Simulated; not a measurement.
# Zn3Ga2N: what a guessed cell relaxes into, part 3 of 3

Where does this trial cell of Zn3Ga2N go when cell and atoms are let free?

DFT PBE, scalar-relativistic, plane waves, PAW.

**6. Full relaxation**

The end of the coarse run is made exact in the group found at a tolerance of 0.06 Å and reduced to its primitive cell.

The input, input.yaml:

```yaml
crystal:
  lattice:
    - [2.8225215082, 1.6295835526, 3.2397638174]
    - [-2.8225215082, 1.6295835526, 3.2397638174]
    - [0.0, -3.2591671051, 3.2397638174]
  atoms:
    - { symbol: Zn, position: [0.5, 0.0, 0.0] }
    - { symbol: Zn, position: [0.0, 0.5, 0.0] }
    - { symbol: Zn, position: [0.0, 0.0, 0.5] }
    - { symbol: Ga, position: [0.3751442857, 0.3751442857, 0.3751442857] }
    - { symbol: Ga, position: [0.6248557143, 0.6248557143, 0.6248557143] }
    - { symbol: "N", position: [0.0, 0.0, 0.0] }
basis:
  ecutwfc: 420
kpoints:
  mp_grid: { grid: [12, 12, 12] }
hamiltonian:
  xc: pbe
scf:
  occupations: { method: gaussian, width: 0.1 }
output:
  forces: true
  stress: true
  eigenvalues: true
  write_density: true
  write_potential: true
  elf: true
  volumetric_format: npy
relax:
  adjacent_minimum: "off"
  f_tol: 0.01
  max_steps: 80
  cell: { stress_tol: 0.05 }
```

Launch:

```bash
$ dft run input.yaml --threads 1 --pin off --max-ram 2560MiB --backend cpu --events-out ev --progress --plain --runs-dir out
```

The log of the run:

```text
Warning: RAYON_NUM_THREADS=1 ignored (pool sized by the plan → 1); use --threads N
Engine: dft, x86_64-unknown-linux-gnu
Pseudopotentials: kind: paw
Pseudopotential: Zn, paw, valence charge 12, recommended cutoff 420 eV (normal), Zn.paw
Pseudopotential: Ga, paw, valence charge 13, recommended cutoff 420 eV (normal), Ga.paw
Pseudopotential: N, paw, valence charge 5, recommended cutoff 420 eV (normal), N.paw
Functional definition: PBE
  parameter kappa = 0.804
  parameter beta = 0.06672455060314922
  exchange = pbe_x(kappa = kappa, mu = beta*pi^2/3)
  correlation = pbe_c(beta = beta)
Crystal: 6 atoms, lattice volume = 89.408 Å³
Basis set: ecut = 420 eV, 1757 PW (Γ), exchange–correlation on 64×64×64 points (8 copies of the dense FFT grid, shifted against one another)
Bands: 41, of which v1, the nominal top of the filled ones, is band 34 counted from 1 (33 counted from 0)
Symmetry: 12 space group operations
Space group: R-3m (ITA 166), of the structure as read, at distance tolerance 4.5e-5 Å
k-points: 189 of 1728
Non-local potential: Zn, projectors of the file, l = 0: 2, l = 1: 2, l = 2: 3, l = 3: 1
Non-local potential: Ga, projectors of the file, l = 0: 2, l = 1: 2, l = 2: 3, l = 3: 1
Non-local potential: N, projectors of the file, l = 0: 2, l = 1: 2, l = 2: 1
PAW form: soft (Blöchl's): semilocal exchange-correlation on the pseudo side does not see the compensation charge
PAW one-centre angular grid: Zn, 590 points (default); XC on 64 Gauss nodes
PAW one-centre angular grid: Ga, 590 points (default); XC on 64 Gauss nodes
PAW one-centre angular grid: N, 110 points (default); XC on 64 Gauss nodes
Initial density: superposition of atomic densities (neutral atoms: chi_scale 0, normalization atom), corrected by the library's trained network
Initial wavefunctions: pseudopotential atomic-orbital guess
Functional: x = pbe(κ = 0.804, μ = 0.2195149727645171), c = pbe(β = 0.06672455060314922)
SCF iter   1: F=—  HF=-17904.607863 eV  |F-HF|=—  |Δ(HF+E_count)|=         —  Δρ=3.67e-3  dr2=1.41e-2  ethr=1.77e-3  ⟨swp⟩=6.5  Hψ=31869  notcnv=0  defer=1
preconditioner: auto → Kerker (q_TF=auto, 2.600 Å⁻¹)  [metal: Δε(μ)=0.007 eV  Ē_g=12.550 eV  σ=0.100 eV  W_gap=0.04  n_scr=20 (ndim 8)  ℏωp=32.1 eV  f_vac=0.000  D(μ)=2.08/eV (n_scr^D=14)]
SCF iter   2: F=—  HF=-17904.605421 eV  |F-HF|=—  |Δ(HF+E_count)|=   2.44e-3  Δρ=1.54e-3  dr2=2.86e-3  ethr=2.11e-5  ⟨swp⟩=1.1  Hψ=9582  notcnv=0  defer=2
SCF iter   3: F=—  HF=-17904.605179 eV  |F-HF|=—  |Δ(HF+E_count)|=   2.41e-4  Δρ=7.92e-4  dr2=4.21e-4  ethr=4.27e-6  ⟨swp⟩=2.0  Hψ=13564  notcnv=0  defer=2
SCF iter   4: F=—  HF=-17904.604923 eV  |F-HF|=—  |Δ(HF+E_count)|=   2.57e-4  Δρ=2.54e-4  dr2=5.09e-5  ethr=6.28e-7  ⟨swp⟩=2.0  Hψ=13357  notcnv=0  defer=2
SCF iter   5: F=—  HF=-17904.604965 eV  |F-HF|=—  |Δ(HF+E_count)|=   4.27e-5  Δρ=1.28e-4  dr2=8.40e-6  ethr=7.60e-8  ⟨swp⟩=2.0  Hψ=13689  notcnv=0  defer=2
SCF iter   6: F=—  HF=-17904.604962 eV  |F-HF|=—  |Δ(HF+E_count)|=   3.23e-6  Δρ=8.47e-5  dr2=3.05e-6  ethr=1.25e-8  ⟨swp⟩=2.0  Hψ=13686  notcnv=0  defer=2
SCF iter   7: F=—  HF=-17904.604960 eV  |F-HF|=—  |Δ(HF+E_count)|=   2.50e-6  Δρ=1.24e-5  dr2=1.19e-7  ethr=4.55e-9  ⟨swp⟩=2.0  Hψ=13380  notcnv=0  defer=2
SCF iter   8: F=-17904.604960 eV  HF=-17904.604960 eV  |F-HF|=1.30e-8  |Δ(HF+E_count)|=   3.61e-9  Δρ=3.14e-6  dr2=1.26e-8  ethr=1.49e-10  ⟨swp⟩=11.2  Hψ=53429  notcnv=0
SCF 1 converged in 8 iterations: F = -17904.604960 eV  dr2 = 1.26e-8
relax step   1: F+E_penalty+E_count = -17904.60495973 eV  Δ(F+E_penalty+E_count) = +0.000e0 eV  max|allowed force component| = 6.004e-2 eV/Å  Δτ_max = 0.0000 Å  P = -0.086 GPa  Ω = 89.408 Å³  (8 SCF iters, dr2 threshold 1.00e-7 eV, accepted)
Crystal: 6 atoms, lattice volume = 89.156 Å³
Initial density: handed on by an earlier stage of this run
Initial wavefunctions: those handed on with the density
iter 1 solved again at ethr=8.55e-8 eV; its pass at ethr=3.10e-3 eV (dr2=5.73e-5 eV) is discarded
SCF iter   1: F=—  HF=-17904.605975 eV  |F-HF|=—  |Δ(HF+E_count)|=         —  Δρ=3.20e-4  dr2=5.38e-5  ethr=8.55e-8  ⟨swp⟩=3.4  Hψ=40671  notcnv=0
preconditioner: auto → Kerker (q_TF=auto, 2.601 Å⁻¹)  [metal: Δε(μ)=0.003 eV  Ē_g=12.577 eV  σ=0.100 eV  W_gap=0.02  n_scr=20 (ndim 8)  ℏωp=32.2 eV  f_vac=0.000  D(μ)=2.17/eV (n_scr^D=14)]
SCF iter   2: F=—  HF=-17904.606012 eV  |F-HF|=—  |Δ(HF+E_count)|=   3.69e-5  Δρ=1.70e-4  dr2=1.99e-5  ethr=8.03e-8  ⟨swp⟩=2.0  Hψ=10856  notcnv=0
SCF iter   3: F=—  HF=-17904.606009 eV  |F-HF|=—  |Δ(HF+E_count)|=   2.81e-6  Δρ=7.87e-5  dr2=4.01e-6  ethr=2.98e-8  ⟨swp⟩=2.0  Hψ=11730  notcnv=0
SCF iter   4: F=—  HF=-17904.606007 eV  |F-HF|=—  |Δ(HF+E_count)|=   2.10e-6  Δρ=2.60e-5  dr2=4.30e-7  ethr=5.99e-9  ⟨swp⟩=2.0  Hψ=11623  notcnv=0
iter 5 did not close the SCF: its close was put off for the readings that it lacked (scf_convergence_deferred on its scf_iter line)
SCF iter   5: F=-17904.606007 eV  HF=-17904.606007 eV  |F-HF|=8.11e-9  |Δ(HF+E_count)|=   4.00e-8  Δρ=4.03e-6  dr2=1.23e-8  ethr=6.42e-10  ⟨swp⟩=2.1  Hψ=12182  notcnv=0
SCF iter   6: F=-17904.606007 eV  HF=-17904.606007 eV  |F-HF|=7.74e-9  |Δ(HF+E_count)|=   2.18e-9  Δρ=1.73e-6  dr2=2.82e-9  ethr=1.83e-11  ⟨swp⟩=5.8  Hψ=48347  notcnv=0
SCF 2 converged in 6 iterations: F = -17904.606007 eV  dr2 = 2.82e-9
relax step   2: F+E_penalty+E_count = -17904.60600692 eV  Δ(F+E_penalty+E_count) = -1.047e-3 eV  max|allowed force component| = 1.399e-2 eV/Å  Δτ_max = 0.0014 Å  P = +0.051 GPa  Ω = 89.156 Å³  energy of the carried Pulay correction = +2.847e-4 eV  (6 SCF iters, dr2 threshold 2.65e-7 eV, accepted)
Crystal: 6 atoms, lattice volume = 89.171 Å³
iter 1 solved again at ethr=9.71e-9 eV; its pass at ethr=3.10e-3 eV (dr2=6.51e-6 eV) is discarded
SCF iter   1: F=—  HF=-17904.605995 eV  |F-HF|=—  |Δ(HF+E_count)|=         —  Δρ=9.21e-5  dr2=6.84e-6  ethr=9.71e-9  ⟨swp⟩=2.3  Hψ=35191  notcnv=0
preconditioner: auto → Kerker (q_TF=auto, 2.601 Å⁻¹)  [metal: Δε(μ)=0.005 eV  Ē_g=12.577 eV  σ=0.100 eV  W_gap=0.03  n_scr=20 (ndim 8)  ℏωp=32.2 eV  f_vac=0.000  D(μ)=2.17/eV (n_scr^D=14)]
SCF iter   2: F=—  HF=-17904.606039 eV  |F-HF|=—  |Δ(HF+E_count)|=   4.39e-5  Δρ=5.23e-5  dr2=2.58e-6  ethr=9.71e-9  ⟨swp⟩=1.0  Hψ=7750  notcnv=0
SCF iter   3: F=—  HF=-17904.606038 eV  |F-HF|=—  |Δ(HF+E_count)|=   6.49e-7  Δρ=1.29e-5  dr2=2.10e-7  ethr=3.85e-9  ⟨swp⟩=2.8  Hψ=13889  notcnv=0
iter 4 did not close the SCF: its close was put off for the readings that it lacked (scf_convergence_deferred on its scf_iter line)
SCF iter   4: F=-17904.606038 eV  HF=-17904.606038 eV  |F-HF|=8.41e-8  |Δ(HF+E_count)|=   5.18e-8  Δρ=8.53e-6  dr2=6.20e-8  ethr=3.14e-10  ⟨swp⟩=2.0  Hψ=14090  notcnv=0
iter 5 did not close the SCF: its close was put off for the readings that it lacked (scf_convergence_deferred on its scf_iter line)
SCF iter   5: F=-17904.606038 eV  HF=-17904.606038 eV  |F-HF|=6.20e-9  |Δ(HF+E_count)|=   2.66e-8  Δρ=2.41e-6  dr2=7.01e-9  ethr=9.25e-11  ⟨swp⟩=2.0  Hψ=11645  notcnv=0
SCF iter   6: F=-17904.606038 eV  HF=-17904.606038 eV  |F-HF|=5.28e-10  |Δ(HF+E_count)|=   1.54e-9  Δρ=8.29e-7  dr2=4.74e-10  ethr=1.05e-11  ⟨swp⟩=5.0  Hψ=46751  notcnv=0
SCF 3 converged in 6 iterations: F = -17904.606038 eV  dr2 = 4.74e-10
relax step   3: F+E_penalty+E_count = -17904.60603792 eV  Δ(F+E_penalty+E_count) = -3.100e-5 eV  max|allowed force component| = 1.353e-3 eV/Å  Δτ_max = 0.0006 Å  P = +0.018 GPa  Ω = 89.171 Å³  energy of the carried Pulay correction = +2.684e-4 eV  (6 SCF iters, dr2 threshold 6.45e-8 eV, accepted)
Initial wavefunctions: pseudopotential atomic-orbital guess (no wavefunctions were taken with the density)
iter 1 solved again at ethr=2.18e-7 eV; its pass at ethr=3.10e-3 eV (dr2=1.46e-4 eV) is discarded
SCF iter   1: F=—  HF=-17904.605683 eV  |F-HF|=—  |Δ(HF+E_count)|=         —  Δρ=3.07e-5  dr2=4.19e-8  ethr=2.18e-7  ⟨swp⟩=2.4  Hψ=48378  notcnv=0
eigensolver tolerance schedule: the retry pair's looser diagonalisation over-reported the residual by 3481.11 of it (diagonalisation noise at 0.32 of the residual, at the tolerance the schedule requests for it); recorded, not acted on — ethr = c·dr2/N_el stays at c = 1.0e-1
SCF iter   2: F=—  HF=-17904.605731 eV  |F-HF|=—  |Δ(HF+E_count)|=   4.80e-5  Δρ=1.68e-5  dr2=2.55e-8  ethr=6.26e-11  ⟨swp⟩=3.0  Hψ=17245  notcnv=0
SCF iter   3: F=—  HF=-17904.605732 eV  |F-HF|=—  |Δ(HF+E_count)|=   7.48e-7  Δρ=4.59e-6  dr2=1.15e-9  ethr=3.81e-11  ⟨swp⟩=2.0  Hψ=13194  notcnv=0
SCF iter   4: F=—  HF=-17904.605732 eV  |F-HF|=—  |Δ(HF+E_count)|=   6.33e-8  Δρ=5.73e-7  dr2=2.77e-10  ethr=1.72e-12  ⟨swp⟩=2.0  Hψ=14113  notcnv=0
iter 5 did not close the SCF: its close was put off for the readings that it lacked (scf_convergence_deferred on its scf_iter line)
SCF iter   5: F=-17904.605732 eV  HF=-17904.605732 eV  |F-HF|=1.09e-11  |Δ(HF+E_count)|=  2.36e-10  Δρ=2.20e-7  dr2=3.05e-11  ethr=1.00e-12  ⟨swp⟩=2.0  Hψ=10248  notcnv=0
SCF iter   6: F=-17904.605732 eV  HF=-17904.605732 eV  |F-HF|=3.64e-12  |Δ(HF+E_count)|=  1.46e-11  Δρ=1.21e-7  dr2=6.05e-12  ethr=1.00e-12  ⟨swp⟩=4.9  Hψ=39276  notcnv=0
SCF 4 converged in 6 iterations: F = -17904.605732 eV  dr2 = 6.05e-12
relax step   4: F+E_penalty+E_count = -17904.60573220 eV  Δ(F+E_penalty+E_count) = +3.057e-4 eV  max|allowed force component| = 1.326e-3 eV/Å  Δτ_max = 0.0000 Å  P = +0.015 GPa  Ω = 89.171 Å³  stress off target by 2.08e-2 GPa  SCF on the basis re-selected at this cell (its energy is not comparable with the rows above)  (6 SCF iters)
basis re-selected at this cell: Δ(F+E_penalty+E_count) = +3.057e-4 eV, ΔP = -0.003 GPa vs the last step (what re-selecting the basis moved, of the pressure what is left beyond the Pulay correction that the steps carried, after the strain that the cell walked since its last selection, with what the two solves' SCF thresholds leave and, on support functions, any second-order correction that the steps lacked; it is no measure of the basis error at this ecutwfc). This SCF's stress stands 2.08e-2 GPa from its target on what of the cell is left free (relax.cell.stress_tol is 5.00e-2 GPa) and its largest allowed force component is 1.33e-3 eV/Å (relax.f_tol is 1.00e-2 eV/Å): within both
SCF converged after 6 iterations
Free energy (F): -17904.605732 eV
Harris-Foulkes:  -17904.605732 eV  (|F-HF|=3.64e-12)
Internal energy: -17904.594863 eV  (E = F + TS)
E sigma→0 (E₀):  -17904.600298 eV
Entropy (-TS):   -0.010869 eV (-1.812 meV/atom)
Fermi energy:    10.463975 eV
--- Per-component energies (eV) ---
  E_band       = 90.850929
  E_kinetic    = 747.056522
  E_local      = -8364.276148  (includes V_loc(G=0)·N_el)
  E_nonlocal   = 2730.652838
  E_hartree    = 3670.611698
  E_xc         = -609.360392
  E_vxc        = -347.230219  (∫ρ·V_xc dr)
  E_paw        = -9578.871629  (= ΣΔE_a)
  E_vpaw       = -2016.574286  (= ΣTr[D̂ρ^β])
  E_aug_tail   = -0.001137  (compensation charges beyond the density's cutoff)
  E_ewald      = -6500.406616
  E_smearing   = -0.010869  (= −TS)
  E_closure    = 0.000000  (closes the sum)
  Σ components = -17904.605732   (vs F -17904.605732, Δ=0.00e0)
--- Forces (eV/Å), atoms counted from 1 ---
  atom   1  Zn     0.00000000    -0.00000000     0.00000000
  atom   2  Zn     0.00000000     0.00000000    -0.00000000
  atom   3  Zn     0.00000000     0.00000000    -0.00000000
  atom   4  Ga     0.00000000     0.00000000     0.00132633
  atom   5  Ga    -0.00000000    -0.00000000    -0.00132633
  atom   6  N      0.00000000     0.00000000     0.00000000
  max |Σ_I F_I| component: 1.71e-29 eV/Å
--- Stress (GPa, compression-positive) ---
        0.012176       0.000000       0.000000
        0.000000       0.012176       0.000000
        0.000000       0.000000       0.020775
  P = ⅓ Tr σ = 0.0150 GPa (0.150 kbar)
--- Band table (eV; the first three rows and the last of 189) ---
  k-point 0: bands = ["-4.8612", "-4.7244", "-4.7244", "-4.6389", "-4.6389", "-4.5795", "-4.5795", "-4.5058", "-4.5058", "-4.3951", "-3.8853", "0.5791", "2.5179", "2.7340", "2.7340", "2.8912", "2.9153", "2.9153", "3.2621", "3.2621", "3.3553", "3.4179", "3.4179", "3.4885", "3.4885", "3.6357", "4.2769", "5.4207", "6.6669", "6.6669", "7.8527", "9.1288", "9.1288", "9.3599", "11.2111", "11.2111", "13.1042", "14.1388", "14.1388", "14.2445", "14.5406"]
  k-point 1: bands = ["-4.8607", "-4.7253", "-4.7235", "-4.6402", "-4.6378", "-4.5813", "-4.5781", "-4.5059", "-4.5052", "-4.3957", "-3.8659", "0.6033", "2.5257", "2.7314", "2.7465", "2.8927", "2.9132", "2.9211", "3.2528", "3.2577", "3.3505", "3.3968", "3.4172", "3.4688", "3.4863", "3.6203", "4.1868", "5.3863", "6.6233", "6.6919", "7.7614", "9.1848", "9.2003", "9.4375", "11.1145", "11.5630", "12.7710", "13.6596", "14.0052", "14.3669", "14.9294"]
  k-point 2: bands = ["-4.8595", "-4.7276", "-4.7210", "-4.6434", "-4.6348", "-4.5861", "-4.5744", "-4.5064", "-4.5037", "-4.3975", "-3.8119", "0.6738", "2.5443", "2.7224", "2.7830", "2.8809", "2.9245", "2.9382", "3.2245", "3.2443", "3.3334", "3.3366", "3.4155", "3.4164", "3.4763", "3.5817", "3.9403", "5.2960", "6.5656", "6.7619", "7.6243", "8.9688", "9.3413", "10.1011", "10.8587", "12.0598", "12.4951", "13.2124", "13.6909", "14.6481", "15.7468"]
  k-point 188: bands = ["-4.8553", "-4.6996", "-4.6996", "-4.6321", "-4.6321", "-4.5983", "-4.5983", "-4.5012", "-4.5012", "-4.4349", "-3.1741", "1.8619", "2.0380", "2.6917", "2.6917", "2.7194", "2.8791", "2.8791", "3.1870", "3.1870", "3.2789", "3.3491", "3.3491", "3.3928", "3.3928", "3.4999", "3.6296", "3.8783", "5.6395", "6.7369", "6.7369", "7.0571", "7.0571", "10.8081", "12.5078", "13.1167", "13.1167", "16.5827", "16.5827", "17.6170", "17.7065"]
--- Relaxed structure (3 steps of the walk, 3 accepted, 1 SCFs on fresh bases) ---
  F+E_penalty+E_count = -17904.60573220 eV   max|allowed force component| = 1.326e-3 eV/Å   (the final SCF, on the basis selected at the relaxed cell)
  cell:  # Å, volume = 89.1706 Å³
    - [2.8149332358336365, 1.6252024614760863, 3.248589065511679]
    - [-2.8149332358336365, 1.6252024614760863, 3.248589065511679]
    - [-6.890593795736751e-34, -3.250404922902036, 3.2485890655367613]
  atoms:
    - { symbol: Zn, position: [0.49999999999999994, 0.0, 0.0] }
    - { symbol: Zn, position: [0.0, 0.49999999999999994, 0.0] }
    - { symbol: Zn, position: [-2.7755575615628914e-17, -2.7755575615628914e-17, 0.5] }
    - { symbol: Ga, position: [0.3749375571388247, 0.3749375571388247, 0.3749375571388247] }
    - { symbol: Ga, position: [0.6250624428611753, 0.6250624428611753, 0.6250624428611753] }
    - { symbol: N, position: [7.436771002016373e-21, 7.436771002016384e-21, 7.436771002170808e-21] }
```

Wall time 97 s (1 thread of Intel Xeon 6975P-C (Granite Rapids), shared host); peak memory 0.8 GiB.

The steps of the relaxation:

```
step  energy from step 1 (eV/cell)  largest force component (eV/Å)  pressure (GPa)  volume (Å³)
   1                        0.0000                          0.0600           -0.09        89.41
   2                       -0.0010                          0.0140            0.05        89.16
   3                       -0.0011                          0.0014            0.02        89.17
   4                       -0.0008                          0.0013            0.02        89.17
```

Step 1 is the start. Step 4 repeats the geometry before it on a plane-wave basis chosen anew for that cell, so its energy need not be comparable with the rows above.

Lengths and angles in the start's conventional setting:

|  | before | after | change |
| --- | --- | --- | --- |
| a (Å) | 5.645 | 5.630 | -0.3 % |
| b (Å) | 5.645 | 5.630 | -0.3 % |
| c (Å) | 9.719 | 9.746 | +0.3 % |
| volume (Å³/atom) | 14.90 | 14.86 | -0.3 % |
| shortest distance (Å) | 2.298 | 2.298 | 0.0 % |
| space group (0.01 Å) | R-3m | R-3m | same |

The run keeps the 12 symmetry operations of the start, so it could not have lowered the symmetry.

The maps below are laid out on this run's own conventional cell (a, b, c = 5.630, 5.630, 9.746 Å).

Density in a lattice plane of the grid's cell (edges 5.63 and 9.75 Å, at 0.000 of the third edge), which holds Zn and Ga and N.

Values in e/Å³, 12 rows by 6 columns:
```
 0.69  0.25  0.16  0.13  0.16  0.25
 0.15  0.40  0.39  0.12  0.39  0.40
 0.27  0.23  0.16  0.10  0.16  0.23
 9.64  0.33  0.09  0.11  0.09  0.33
 9.70  0.32  0.16  0.65  0.16  0.32
 0.40  0.18  0.42 41.53  0.42  0.18
 9.70  0.32  0.16  0.65  0.16  0.32
 9.64  0.33  0.09  0.11  0.09  0.33
 0.27  0.23  0.16  0.10  0.16  0.23
 0.15  0.40  0.39  0.12  0.39  0.40
 0.69  0.25  0.16  0.13  0.16  0.25
 3.43  0.44  0.09  0.12  0.09  0.44
```
Columns run along the first of these edges and rows up along the second, over one cell in 6 and 12 even steps from the bottom left corner. Atoms in the plane (fractional): Zn at (0.50, 0.50), Ga at (1.00, 0.37), Ga at (1.00, 0.63), N at (0.00, 0.00).

ELF in the same plane.

Values, 12 rows by 6 columns:
```
0.73 0.24 0.18 0.29 0.18 0.24
0.17 0.18 0.19 0.24 0.19 0.18
0.46 0.30 0.18 0.15 0.18 0.30
0.06 0.30 0.14 0.15 0.14 0.30
0.05 0.27 0.18 0.17 0.18 0.27
0.52 0.43 0.18 0.00 0.18 0.43
0.05 0.27 0.18 0.17 0.18 0.27
0.06 0.30 0.14 0.15 0.14 0.30
0.46 0.30 0.18 0.15 0.18 0.30
0.17 0.18 0.19 0.24 0.19 0.18
0.73 0.24 0.18 0.29 0.18 0.24
0.04 0.64 0.14 0.28 0.14 0.64
```
Columns run along the first of these edges and rows up along the second, over one cell in 6 and 12 even steps from the bottom left corner. Atoms in the plane (fractional): Zn at (0.50, 0.50), Ga at (1.00, 0.37), Ga at (1.00, 0.63), N at (0.00, 0.00).

Both are smooth fields of the valence electrons: close to the nuclei they are not physical.

Outside the cores ELF peaks at 0.82 in the shell around N, 0.7 Å from N; 0.53 on the Ga–Ga line, 1.3 Å from Ga; 0.47 beside Ga, off the lines to its neighbours, 1.3 Å from Ga.

**7. Outcome**

The summary covers parts 1 to 3. Changes of volume or cell count from the first structure of part 1.

```
                                                              quantity                                                                       value
                                symmetry at the end (tolerance 0.05 Å)                                                  space group R-3m (No. 166)
                                                     conventional cell  a = 5.630 Å, b = 5.630 Å, c = 9.746 Å, α = 90.00°, β = 90.00°, γ = 120.00°
                                                                volume                                                               14.86 Å³/atom
energy over the elements (uncorrected; H, N, O, F and Cl as molecules)                                                               +0.42 eV/atom
                                                       gap on the mesh                                                                none (metal)
```

In words: The space group R-3m (No. 166) is kept, and the volume per atom grows by 2.7 % from the first guess. With a positive formation energy it can't be a ground state. No finished test with a distortion of lower symmetry is shown, so the end may be a saddle point. A spin-polarised run here lost its starting moments, which speaks against magnetism, though one start doesn't rule it out. Other magnetic orders were not searched.
